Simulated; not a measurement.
# C₁₀H₁₈: one molecule under many settings, part 2 of 2

Gaussian basis; the settings change from run to run. The steps go on from the part before.

## Step 6: PBEsol/def2-SVPD

Options: multiplicity 3, restricted open-shell orbitals, density fitting with def2-universal-jkfit, high accuracy, the search for lower states set to light.

The input, in.yaml:

```yaml
crystal:
  periodic: [false, false, false]
  atoms:
    - {symbol: C, position_ang: [-0.951406, -2.455874, 0.111523]}
    - {symbol: C, position_ang: [-1.974266, -1.622463, -0.647135]}
    - {symbol: C, position_ang: [-1.912079, -0.161347, -0.228290]}
    - {symbol: C, position_ang: [-0.512964, 0.418313, -0.383247]}
    - {symbol: C, position_ang: [-0.448189, 1.879291, 0.039706]}
    - {symbol: C, position_ang: [0.951397, 2.455870, -0.111544]}
    - {symbol: C, position_ang: [1.974278, 1.622471, 0.647099]}
    - {symbol: C, position_ang: [1.912072, 0.161342, 0.228297]}
    - {symbol: C, position_ang: [0.512954, -0.418311, 0.383269]}
    - {symbol: C, position_ang: [0.448184, -1.879292, -0.039676]}
    - {symbol: H, position_ang: [-0.974607, -3.494394, -0.232404]}
    - {symbol: H, position_ang: [-1.219927, -2.474070, 1.175357]}
    - {symbol: H, position_ang: [-1.772327, -1.697083, -1.723161]}
    - {symbol: H, position_ang: [-2.981631, -2.020545, -0.491905]}
    - {symbol: H, position_ang: [-2.216485, -0.070709, 0.823172]}
    - {symbol: H, position_ang: [-2.625537, 0.433770, -0.808479]}
    - {symbol: H, position_ang: [-0.241276, 0.363497, -1.449910]}
    - {symbol: H, position_ang: [-1.168313, 2.465125, -0.541694]}
    - {symbol: H, position_ang: [-0.762282, 1.956409, 1.089395]}
    - {symbol: H, position_ang: [0.974612, 3.494397, 0.232361]}
    - {symbol: H, position_ang: [1.219886, 2.474044, -1.175387]}
    - {symbol: H, position_ang: [2.981639, 2.020540, 0.491818]}
    - {symbol: H, position_ang: [1.772382, 1.697124, 1.723130]}
    - {symbol: H, position_ang: [2.216480, 0.070670, -0.823160]}
    - {symbol: H, position_ang: [2.625526, -0.433762, 0.808504]}
    - {symbol: H, position_ang: [0.241273, -0.363488, 1.449934]}
    - {symbol: H, position_ang: [1.168283, -2.465124, 0.541756]}
    - {symbol: H, position_ang: [0.762321, -1.956419, -1.089351]}
basis:
  gaussian: {orbitals: def2-SVPD, fitting: {mean_field: def2-universal-jkfit}}
magnetization: {spin_polarized: false, initial_magnetization: 2}
hamiltonian: {xc: {name: PBEsol}}
accuracy: high
scf: {lower_state_search: light}
```

Launch:

```bash
dft run in.yaml --threads 4 --pin off --events-out ev --progress --plain --max-ram 66560MiB --backend cuda --devices 0, --max-vram 37GiB
```

Standard output:

```text
Functional definition: PBEsol
  name "PBEsol"
  cite "Perdew et al., Phys. Rev. Lett. 100, 136406 (2008) doi:10.1103/PhysRevLett.100.136406"
  cite "Perdew, Burke & Ernzerhof, Phys. Rev. Lett. 77, 3865 (1996) doi:10.1103/PhysRevLett.77.3865"
  parent pbesol
  exchange = pbesol_x
  correlation = pbesol_c
1074 factors; integrals over basis functions are off by at most 2.2e-1 eV
mean field evaluation 1: about -10565.4436 eV, gradient 9.3e1 eV
mean field evaluation 2: about -10565.4332 eV, gradient 9.3e1 eV
mean field evaluation 4: about -10588.0618 eV, gradient 2.3e1 eV
mean field evaluation 8: about -10589.5386 eV, gradient 4.1e0 eV
mean field evaluation 16: about -10589.5961 eV, gradient 5.0e-2 eV
mean field evaluation 32: about -10589.6057 eV, gradient 9.5e-7 eV
mean field evaluation 64: about -10589.5880 eV, gradient 1.4e-1 eV
mean field evaluation 96: about -10589.6174 eV, gradient 8.4e-4 eV
mean field evaluation 128: about -10588.8740 eV, gradient 2.4e-1 eV
mean field evaluation 160: about -10589.3888 eV, gradient 1.5e0 eV
mean field evaluation 192: about -10589.5817 eV, gradient 8.1e-2 eV
mean field evaluation 224: about -10565.1304 eV, gradient 9.2e1 eV
mean field evaluation 256: about -10589.5269 eV, gradient 9.4e-1 eV
mean field evaluation 288: about -10587.9699 eV, gradient 1.3e1 eV
mean field evaluation 320: about -10589.5431 eV, gradient 4.0e-1 eV
mean field evaluation 352: about -10588.6476 eV, gradient 3.0e-1 eV
mean field evaluation 384: about -10589.5965 eV, gradient 1.5e-2 eV
mean field -10589.61743726 eV, -389.1612629189 hartree, gradient 7.5e-8 eV, S^2 2.000000; 22 other end points of the search recorded, 0 dependent functions left out
reference -10589.61744339 eV, -389.1612631442 hartree; 40, 38 occupied and 304, 306 virtual orbitals, 1074 factors
Total energy: -10589.61744339 eV, -389.1612631442 hartree
```

Run time: 55 s. Hardware: 1 × H100 (card shared with other runs) with 4 threads of AMD EPYC 7R13, shared host.

## Step 7: PBEsol/6-31++G**

This run has charge -1, multiplicity 2, restricted open-shell orbitals, D3(BJ) with three-body dispersion, the search for lower states set to off.

in.yaml, as its differences from that of step 6:

```diff
@@ -32,6 +32,6 @@
 basis:
-  gaussian: {orbitals: def2-SVPD, fitting: {mean_field: def2-universal-jkfit}}
-magnetization: {spin_polarized: false, initial_magnetization: 2}
-hamiltonian: {xc: {name: PBEsol}}
-accuracy: high
-scf: {lower_state_search: light}
+  gaussian: {orbitals: "6-31++G**"}
+total_charge: -1
+magnetization: {spin_polarized: false, initial_magnetization: 1}
+hamiltonian: {xc: {name: PBEsol}, dispersion: d3bjatm}
+scf: {lower_state_search: off}
```

Launched as before.

Standard output:

```text
Functional definition: PBEsol
  name "PBEsol"
  cite "Perdew et al., Phys. Rev. Lett. 100, 136406 (2008) doi:10.1103/PhysRevLett.100.136406"
  cite "Perdew, Burke & Ernzerhof, Phys. Rev. Lett. 77, 3865 (1996) doi:10.1103/PhysRevLett.77.3865"
  parent pbesol
  exchange = pbesol_x
  correlation = pbesol_c
these checks for a lower state are left out or cut short: stability, starts, cluster_reference, orbital_swaps, neighbouring_geometries, increment
3048 factors; their error is unknown
mean field evaluation 1: about -10572.5862 eV, gradient 1.1e2 eV
mean field evaluation 2: about -10208.1094 eV, gradient 3.5e2 eV
mean field evaluation 4: about -10601.0045 eV, gradient 3.3e1 eV
mean field evaluation 8: about -10603.7007 eV, gradient 2.8e-1 eV
mean field evaluation 16: about -10603.4965 eV, gradient 8.0e-3 eV
mean field evaluation 32: about -10603.4965 eV, gradient 1.2e-5 eV
mean field -10603.49653586 eV, -389.6713103846 hartree, gradient 6.4e-6 eV, S^2 0.750000; 0 other end points of the search recorded, 0 dependent functions left out
reference -10603.49659428 eV, -389.6713125316 hartree; 40, 39 occupied and 258, 259 virtual orbitals, 3048 factors
Total energy: -10603.82491791 eV, -389.6833782024 hartree
Checks for a lower state left out: stability, starts, cluster_reference, orbital_swaps, neighbouring_geometries, increment
```

Run time: 3 s. Hardware: 1 × H100 (card shared with other runs) with 4 threads of AMD EPYC 7R13, shared host.

## Step 8: PBE0/def2-TZVPP

This run has charge +1, multiplicity 2, restricted open-shell orbitals, atoms shaken by 0.15 Å, D3(BJ) with three-body dispersion, high accuracy.

The input, in.yaml:

```yaml
crystal:
  periodic: [false, false, false]
  atoms:
    - {symbol: C, position_ang: [-0.872656, -2.594216, -0.014875]}
    - {symbol: C, position_ang: [-2.010510, -1.771147, -0.488411]}
    - {symbol: C, position_ang: [-2.001574, -0.109098, -0.059795]}
    - {symbol: C, position_ang: [-0.716572, 0.467847, -0.397573]}
    - {symbol: C, position_ang: [-0.375135, 2.026792, -0.049883]}
    - {symbol: C, position_ang: [1.089246, 2.561876, -0.042079]}
    - {symbol: C, position_ang: [1.918912, 1.573936, 0.460039]}
    - {symbol: C, position_ang: [1.871337, -0.089683, 0.301288]}
    - {symbol: C, position_ang: [0.515755, -0.332599, 0.399627]}
    - {symbol: C, position_ang: [0.294003, -2.018905, -0.196243]}
    - {symbol: H, position_ang: [-1.092257, -3.310166, -0.192014]}
    - {symbol: H, position_ang: [-1.079210, -2.299997, 1.173747]}
    - {symbol: H, position_ang: [-1.998530, -1.741743, -1.714137]}
    - {symbol: H, position_ang: [-3.186974, -2.022664, -0.422106]}
    - {symbol: H, position_ang: [-2.392976, -0.048099, 0.704720]}
    - {symbol: H, position_ang: [-2.450179, 0.378534, -0.670549]}
    - {symbol: H, position_ang: [-0.138648, 0.440623, -1.581572]}
    - {symbol: H, position_ang: [-1.214919, 2.595224, -0.606491]}
    - {symbol: H, position_ang: [-1.003452, 1.875818, 1.007809]}
    - {symbol: H, position_ang: [0.729427, 3.396860, 0.336998]}
    - {symbol: H, position_ang: [1.278519, 2.531934, -1.137666]}
    - {symbol: H, position_ang: [2.844180, 2.133707, 0.716714]}
    - {symbol: H, position_ang: [1.849059, 1.986470, 1.436535]}
    - {symbol: H, position_ang: [2.082321, 0.246112, -0.744566]}
    - {symbol: H, position_ang: [2.742893, -0.506046, 0.726492]}
    - {symbol: H, position_ang: [-0.030702, -0.226234, 1.541714]}
    - {symbol: H, position_ang: [1.171726, -2.385023, 0.400701]}
    - {symbol: H, position_ang: [0.739241, -2.026455, -1.073207]}
basis:
  gaussian: {orbitals: def2-TZVPP}
total_charge: 1
magnetization: {spin_polarized: false, initial_magnetization: 1}
hamiltonian: {xc: {name: PBE0}, dispersion: d3bjatm}
accuracy: high
output: {forces: true}
```

The command is unchanged.

Standard output:

```text
Functional definition: PBE0
  name "PBE0"
  cite "Adamo & Barone, J. Chem. Phys. 110, 6158 (1999) doi:10.1063/1.478522"
  cite "Perdew, Burke & Ernzerhof, Phys. Rev. Lett. 77, 3865 (1996) doi:10.1103/PhysRevLett.77.3865"
  parent pbe
  parameter a = 0.25
  parameter kappa = 0.804
  parameter beta = 0.06672455060314922
  exchange = (1 - a)*pbe_x(kappa = kappa, mu = beta*pi^2/3) + a*exact_x
  correlation = pbe_c(beta = beta)
10342 factors; integrals over basis functions are off by at most 1.6e-7 eV
mean field evaluation 1: about -10600.1735 eV, gradient 1.1e2 eV
mean field evaluation 2: about -10600.3104 eV, gradient 1.1e2 eV
mean field evaluation 4: about -10626.0960 eV, gradient 3.5e1 eV
mean field evaluation 8: about -10630.3421 eV, gradient 1.5e0 eV
mean field evaluation 16: about -10630.3570 eV, gradient 1.8e-2 eV
mean field evaluation 32: about -10630.3571 eV, gradient 1.2e-6 eV
mean field evaluation 64: about -10601.3406 eV, gradient 1.1e2 eV
mean field -10630.35705063 eV, -390.6584160958 hartree, gradient 1.8e-8 eV, S^2 0.750000; 9 other end points of the search recorded, 0 dependent functions left out
the calculation of the forces begins
reference -10630.35705480 eV, -390.6584162492 hartree; 39, 38 occupied and 523, 524 virtual orbitals, 10342 factors
Total energy: -10631.05945431 eV, -390.6842289551 hartree
Atom 0 at    -0.872656    -2.594216    -0.014875 Å, force    -0.280943    27.727511    13.139780 eV/Å
Atom 1 at    -2.010510    -1.771147    -0.488411 Å, force    -4.439312     3.676677    -5.546402 eV/Å
Atom 2 at    -2.001574    -0.109098    -0.059795 Å, force    11.753899    -8.617888    -8.593599 eV/Å
Atom 3 at    -0.716572     0.467847    -0.397573 Å, force     8.400072    -1.010471    -2.226397 eV/Å
Atom 4 at    -0.375135     2.026792    -0.049883 Å, force    -5.205178    -1.362365     2.658014 eV/Å
Atom 5 at     1.089246     2.561876    -0.042079 Å, force    -4.631455    -5.276281    -8.131664 eV/Å
Atom 6 at     1.918912     1.573936     0.460039 Å, force     3.991887     0.270864     6.290845 eV/Å
Atom 7 at     1.871337    -0.089683     0.301288 Å, force     1.783914     6.874811    -3.553153 eV/Å
Atom 8 at     0.515755    -0.332599     0.399627 Å, force    -6.920925    -1.287039     3.383885 eV/Å
Atom 9 at     0.294003    -2.018905    -0.196243 Å, force     7.263131     3.005166     3.052256 eV/Å
Atom 10 at    -1.092257    -3.310166    -0.192014 Å, force    -7.289858   -28.355860    -6.585613 eV/Å
Atom 11 at    -1.079210    -2.299997     1.173747 Å, force     0.518006    -2.095696    -2.043011 eV/Å
Atom 12 at    -1.998530    -1.741743    -1.714137 Å, force     0.293457     0.114506     2.639782 eV/Å
Atom 13 at    -3.186974    -2.022664    -0.422106 Å, force     3.018191    -0.283180     0.808889 eV/Å
Atom 14 at    -2.392976    -0.048099     0.704720 Å, force    -5.881786     1.428463    14.301506 eV/Å
Atom 15 at    -2.450179     0.378534    -0.670549 Å, force    -7.196502     4.891703    -7.799056 eV/Å
Atom 16 at    -0.138648     0.440623    -1.581572 Å, force    -2.922109    -0.382131     2.621270 eV/Å
Atom 17 at    -1.214919     2.595224    -0.606491 Å, force     1.784392    -0.557529     0.270690 eV/Å
Atom 18 at    -1.003452     1.875818     1.007809 Å, force     2.334148     1.409456    -1.596479 eV/Å
Atom 19 at     0.729427     3.396860     0.336998 Å, force     0.372808     4.830774     2.424340 eV/Å
Atom 20 at     1.278519     2.531934    -1.137666 Å, force    -0.275769     1.554484     0.036538 eV/Å
Atom 21 at     2.844180     2.133707     0.716714 Å, force     1.731801    -1.535904    -2.077297 eV/Å
Atom 22 at     1.849059     1.986470     1.436535 Å, force    -1.388260    -1.625486     3.277592 eV/Å
Atom 23 at     2.082321     0.246112    -0.744566 Å, force     0.298066    -2.221001    -0.403511 eV/Å
Atom 24 at     2.742893    -0.506046     0.726492 Å, force     0.333645    -0.723874     0.956079 eV/Å
Atom 25 at    -0.030702    -0.226234     1.541714 Å, force     2.083699    -1.002537    -2.573574 eV/Å
Atom 26 at     1.171726    -2.385023     0.400701 Å, force    -1.012897    -0.005150     0.298570 eV/Å
Atom 27 at     0.739241    -2.026455    -1.073207 Å, force     1.483877     0.557978    -5.030281 eV/Å
Dipole moment:     0.076653    -0.013512     0.055788 e Å
```

It took 20 s on 1 × H100 (card shared with other runs) with 4 threads of AMD EPYC 7R13, shared host; peak host memory 2.8 GiB.

Largest force 30.685 eV/Å.

## Step 9: wB97/6-31G

This run has multiplicity 3, atoms shaken by 0.15 Å, a point charge of 0.50 e beside it.

The input, in.yaml:

```yaml
crystal:
  periodic: [false, false, false]
  atoms:
    - {symbol: C, position_ang: [-0.972253, -2.406796, 0.091571]}
    - {symbol: C, position_ang: [-1.675042, -1.608869, -0.760368]}
    - {symbol: C, position_ang: [-2.129996, -0.274267, -0.438411]}
    - {symbol: C, position_ang: [-0.384700, 0.471304, -0.366349]}
    - {symbol: C, position_ang: [-0.764506, 1.745242, 0.186303]}
    - {symbol: C, position_ang: [0.928322, 2.809275, -0.012374]}
    - {symbol: C, position_ang: [1.866279, 1.746461, 0.880004]}
    - {symbol: C, position_ang: [1.946822, -0.043412, 0.321560]}
    - {symbol: C, position_ang: [0.229434, -0.458084, 0.128691]}
    - {symbol: C, position_ang: [0.495388, -1.865522, -0.018496]}
    - {symbol: H, position_ang: [-1.024953, -3.493424, -0.384911]}
    - {symbol: H, position_ang: [-1.273752, -2.522598, 1.238690]}
    - {symbol: H, position_ang: [-1.747208, -1.846570, -1.789036]}
    - {symbol: H, position_ang: [-3.175583, -2.101300, -0.167327]}
    - {symbol: H, position_ang: [-2.300965, -0.054374, 0.978304]}
    - {symbol: H, position_ang: [-2.578755, 0.253057, -0.794537]}
    - {symbol: H, position_ang: [-0.138037, 0.334158, -1.616744]}
    - {symbol: H, position_ang: [-1.215394, 2.450857, -0.498673]}
    - {symbol: H, position_ang: [-0.905272, 2.193183, 1.185478]}
    - {symbol: H, position_ang: [0.901456, 3.514593, 0.190879]}
    - {symbol: H, position_ang: [1.334699, 2.463306, -0.990277]}
    - {symbol: H, position_ang: [2.888397, 2.152883, 0.439696]}
    - {symbol: H, position_ang: [1.664020, 1.569367, 1.796220]}
    - {symbol: H, position_ang: [2.004797, -0.180201, -0.994470]}
    - {symbol: H, position_ang: [2.437025, -0.468766, 1.035357]}
    - {symbol: H, position_ang: [0.526244, -0.255955, 1.581588]}
    - {symbol: H, position_ang: [0.801806, -2.469627, 0.643640]}
    - {symbol: H, position_ang: [1.012422, -2.132989, -0.895861]}
basis:
  gaussian: {orbitals: 6-31G, point_charges: [{charge: 0.50, position_ang: [6.341, -0.214, 0.177]}]}
magnetization: {spin_polarized: true, initial_magnetization: 2}
hamiltonian: {xc: {name: wB97}}
```

Launch:

```bash
dft run in.yaml --threads 4 --pin off --events-out ev --progress --plain --max-ram 66560MiB --backend cpu
```

Standard output:

```text
Functional definition: wB97
  name "wB97"
  cite "Chai & Head-Gordon, J. Chem. Phys. 128, 084106 (2008) doi:10.1063/1.2834918"
  cite "Becke, J. Chem. Phys. 107, 8554 (1997) doi:10.1063/1.475007"
  parameter omega = 0.4/bohr
  parameter cx1 = 1.13116
  parameter cx2 = -2.74915
  parameter cx3 = 12.0900
  parameter cx4 = -5.71642
  parameter css1 = -2.55352
  parameter css2 = 11.8926
  parameter css3 = -26.9452
  parameter css4 = 17.0927
  parameter cos1 = 3.99051
  parameter cos2 = -17.0066
  parameter cos3 = 1.07292
  parameter cos4 = 8.88211
  # The coefficients of nought are those of the uniform gas.
  exchange = spin_sum(e_x_unif_sr(omega)*poly(b97_u_x, 1, cx1, cx2, cx3, cx4)) + exact_x_lr(omega)
  correlation = spin_sum(e_c_pw_same_spin*poly(b97_u_same, 1, css1, css2, css3, css4))
      + integral(e_c_pw_opposite_spin*poly(b97_u_opposite, 1, cos1, cos2, cos3, cos4))
1846 factors; integrals over basis functions are off by at most 2.2e-4 eV
784 factors; integrals over basis functions are off by at most 1.8e-5 eV
mean field evaluation 1: about -10622.1310 eV, gradient 3.1e1 eV
mean field evaluation 2: about -10624.4448 eV, gradient 2.6e1 eV
mean field evaluation 4: about -10628.5983 eV, gradient 3.8e0 eV
mean field evaluation 8: about -10629.2706 eV, gradient 1.2e0 eV
mean field evaluation 16: about -10629.4098 eV, gradient 5.2e-2 eV
mean field -10629.40995702 eV, -390.6236110475 hartree, gradient 7.8e-5 eV, S^2 2.047157; 0 other end points of the search recorded, 0 dependent functions left out
reference -10629.40994847 eV, -390.6236107334 hartree; 40, 38 occupied and 86, 88 virtual orbitals, 1846 factors
Total energy: -10629.40994847 eV, -390.6236107334 hartree
```

Wall time 11 s (4 threads of AMD EPYC 7R13, shared host).

⟨S²⟩ 2.047.

## Step 10: r2SCAN0/def2-SVPD

This run has atoms shaken by 0.03 Å, relativity set to none, the search for lower states set to light.

The input, in.yaml:

```yaml
crystal:
  periodic: [false, false, false]
  atoms:
    - {symbol: C, position_ang: [-0.952097, -2.487818, 0.151061]}
    - {symbol: C, position_ang: [-1.998112, -1.618742, -0.651225]}
    - {symbol: C, position_ang: [-1.885671, -0.166177, -0.250949]}
    - {symbol: C, position_ang: [-0.565085, 0.417029, -0.356972]}
    - {symbol: C, position_ang: [-0.455707, 1.915992, 0.036457]}
    - {symbol: C, position_ang: [0.923475, 2.468836, -0.082955]}
    - {symbol: C, position_ang: [1.992245, 1.611488, 0.621434]}
    - {symbol: C, position_ang: [1.921896, 0.130756, 0.224123]}
    - {symbol: C, position_ang: [0.511678, -0.434715, 0.303245]}
    - {symbol: C, position_ang: [0.474402, -1.865102, -0.027427]}
    - {symbol: H, position_ang: [-0.942897, -3.522848, -0.205516]}
    - {symbol: H, position_ang: [-1.190596, -2.466778, 1.180356]}
    - {symbol: H, position_ang: [-1.779096, -1.655099, -1.726677]}
    - {symbol: H, position_ang: [-3.012536, -2.055490, -0.518486]}
    - {symbol: H, position_ang: [-2.180061, -0.115076, 0.846268]}
    - {symbol: H, position_ang: [-2.628836, 0.467028, -0.801992]}
    - {symbol: H, position_ang: [-0.232457, 0.342086, -1.495488]}
    - {symbol: H, position_ang: [-1.127517, 2.498523, -0.524097]}
    - {symbol: H, position_ang: [-0.745304, 1.984648, 1.088435]}
    - {symbol: H, position_ang: [0.959549, 3.507943, 0.217407]}
    - {symbol: H, position_ang: [1.223977, 2.491156, -1.183793]}
    - {symbol: H, position_ang: [2.962462, 2.025038, 0.483864]}
    - {symbol: H, position_ang: [1.788673, 1.721880, 1.718508]}
    - {symbol: H, position_ang: [2.226325, 0.093770, -0.805225]}
    - {symbol: H, position_ang: [2.610744, -0.451412, 0.849474]}
    - {symbol: H, position_ang: [0.265245, -0.344401, 1.472707]}
    - {symbol: H, position_ang: [1.152600, -2.430859, 0.512572]}
    - {symbol: H, position_ang: [0.762055, -1.932629, -1.112182]}
basis:
  gaussian: {orbitals: def2-SVPD}
hamiltonian: {xc: {name: r2SCAN0}, pseudopotentials: {relativity: none}}
scf: {lower_state_search: light}
```

Launch:

```bash
dft run in.yaml --threads 4 --pin off --events-out ev --progress --plain --max-ram 66560MiB --backend cuda --devices 0, --max-vram 37GiB
```

Standard output:

```text
Functional definition: r2SCAN0
  name "r2SCAN0"
  cite "Bursch, Neugebauer, Ehlert & Grimme, J. Chem. Phys. 156, 134105 (2022) doi:10.1063/5.0086040"
  cite "Furness, Kaplan, Ning, Perdew & Sun, J. Phys. Chem. Lett. 11, 8208 (2020) doi:10.1021/acs.jpclett.0c02405"
  cite "Furness, Kaplan, Ning, Perdew & Sun, J. Phys. Chem. Lett. 11, 9248 (2020) doi:10.1021/acs.jpclett.0c03077"
  parent r2scan
  parameter a = 0.25
  parameter k0 = 0.174
  parameter k1 = 0.065
  parameter a1 = 4.9479
  exchange = (1 - a)*r2scan_x(k0 = k0, k1 = k1, a1 = a1) + a*exact_x
  correlation = r2scan_c
2842 factors; their error is unknown
mean field evaluation 1: about -10636.8729 eV, gradient 7.1e1 eV
mean field evaluation 2: about -10632.3541 eV, gradient 8.4e1 eV
mean field evaluation 4: about -10649.7931 eV, gradient 3.2e0 eV
mean field evaluation 8: about -10649.8139 eV, gradient 6.7e-2 eV
mean field evaluation 16: about -10649.7028 eV, gradient 7.7e-5 eV
mean field -10649.70277187 eV, -391.3693582385 hartree, gradient 2.9e-5 eV, S^2 0.000000; 0 other end points of the search recorded, 0 dependent functions left out
reference -10649.70278651 eV, -391.3693587765 hartree; 39, 39 occupied and 305, 305 virtual orbitals, 2842 factors
Total energy: -10649.70278651 eV, -391.3693587765 hartree
```

Run time: 3.1 s. Hardware: 1 × H100 (card shared with other runs) with 4 threads of AMD EPYC 7R13, shared host.

## Step 11: All runs side by side

```tsv
level	charge	multiplicity	geometry	functions	energy (eV)	time
BHLYP/cc-pVTZ	0	1	relaxed	552	-10661.640	7 s
revPBE0/6-31++G**	0	1	scaled	298	-10635.975	4.3 s
BHLYP/def2-TZVPD	0	3	relaxed	532	-10653.886	53 s
r2SCAN0/def2-SVPD	1	2	shaken, point charge	344	-10642.531	6 s
PBEsol/def2-SVPD	0	3	relaxed	344	-10589.617	55 s
PBEsol/6-31++G**	-1	2	relaxed	298	-10603.825	3 s
PBE0/def2-TZVPP	1	2	shaken	562	-10631.059	20 s
wB97/6-31G	0	3	shaken, point charge	126	-10629.410	11 s
r2SCAN0/def2-SVPD	0	1	shaken	344	-10649.703	3.1 s
```

## Step 12: Results

What follows sums up all 2 parts.

| quantity | value |
| --- | --- |
| runs | 9 |
| quickest | PBEsol/6-31++G**, 3 s |
| slowest | PBEsol/def2-SVPD, 55 s |

**Reading.** The runs differ in state or geometry as well as level, so their energies can't be set against each other. Run time spans a factor of 18, from PBEsol/6-31++G** to PBEsol/def2-SVPD. The jobs differ in tasks and options as well as level. At the PBE0-D4/def2-TZVP geometry and in the same state, the sound runs without point charges leave forces up to 0.33 eV/Å (BHLYP/cc-pVTZ).
